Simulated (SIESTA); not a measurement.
# CaHI under changes of volume

One of the cells (25.191 Å³/atom); the others are scaled copies at fixed shape and fractional positions:

```
I Ca H
1.0
     4.09796    0.00000    0.00000
     0.00000    4.09796    0.00000
     0.00000    0.00000    9.00021
I Ca H
2 2 2
Direct
  0.50000 0.00000 0.32500
  0.00000 0.50000 0.67500
  0.50000 0.00000 0.84000
  0.00000 0.50000 0.16000
  0.50000 0.50000 0.00000
  0.00000 0.00000 0.00000
```

| Property | Result |
| --- | --- |
| Program | SIESTA 5.4.2 |
| Functional | PBE |
| Potentials or basis | PseudoDojo 0.4 standard (PBE files) |
| Basis | DZP (energy shift 0.003 Ry; two zetas on semicore shells; d shell added on Ca) |
| Grid cutoff | 800 Ry |
| Energy shift | 0.003 Ry |
| k mesh | 7 × 7 × 3 |
| Occupations | fermi-dirac, width 0.05 eV |
| Spin | no spin polarisation |

| volume (Å³/atom) | energy over the lowest point (meV/atom) | pressure (GPa) | gap on the mesh (eV) | largest force (eV/Å) |
| --- | --- | --- | --- | --- |
| 23.215 | 1.69 | 0.9 | 3.33 | 1.106 |
| 23.709 | 0.00 | 0.2 | 3.35 | 1.076 |
| 24.203 | 0.52 | -0.5 | 3.37 | 1.052 |
| 25.191 | 7.36 | -1.7 | 3.38 | 1.006 |
| 25.684 | ? | ? | ? | ? |
| 26.178 | 20.64 | -2.6 | 3.38 | 0.967 |

**Question.** What does the run at 25.684 Å³/atom give?

**Answer.** Energy over the lowest point 13.28 meV/atom; pressure -2.2 GPa; gap on the mesh 3.38 eV; largest force 0.985 eV/Å.

Worked out: A Birch-Murnaghan fit of order 3 (a polynomial in V^(-2/3)) to the other rows has its minimum at 23.83 Å³/atom with B0 = V·E''(V) = 34 GPa and B' = 4.2 at fixed shape and positions, which overstates the stiffness. It gives 13.27 meV/atom at 25.684 Å³/atom, against the run's 13.28, and -dE/dV = -2.2 GPa, against -2.2. 

Energies are extrapolated to zero smearing.

Caveats: spin-orbit coupling is left out, which moves the levels of the heavy elements; an odd mesh through Γ misses points on the zone boundary, where band edges often lie; the basis of atomic orbitals isn't converged, which shifts pressures, moduli and gaps; forces of over 1 eV/Å show positions far from the minimum, so gaps and moduli don't describe the material at rest (some runs).

Run times: 6 timed runs behind this (PBE single point; inputs of 6 atoms) took 82 to 94 s of wall time each (median 89 s), on one thread of Arm Neoverse V1. Launch command of the longest: `siesta CaHI.fdf > CaHI.out 2>&1`. The hosts were shared, so the times are rough.
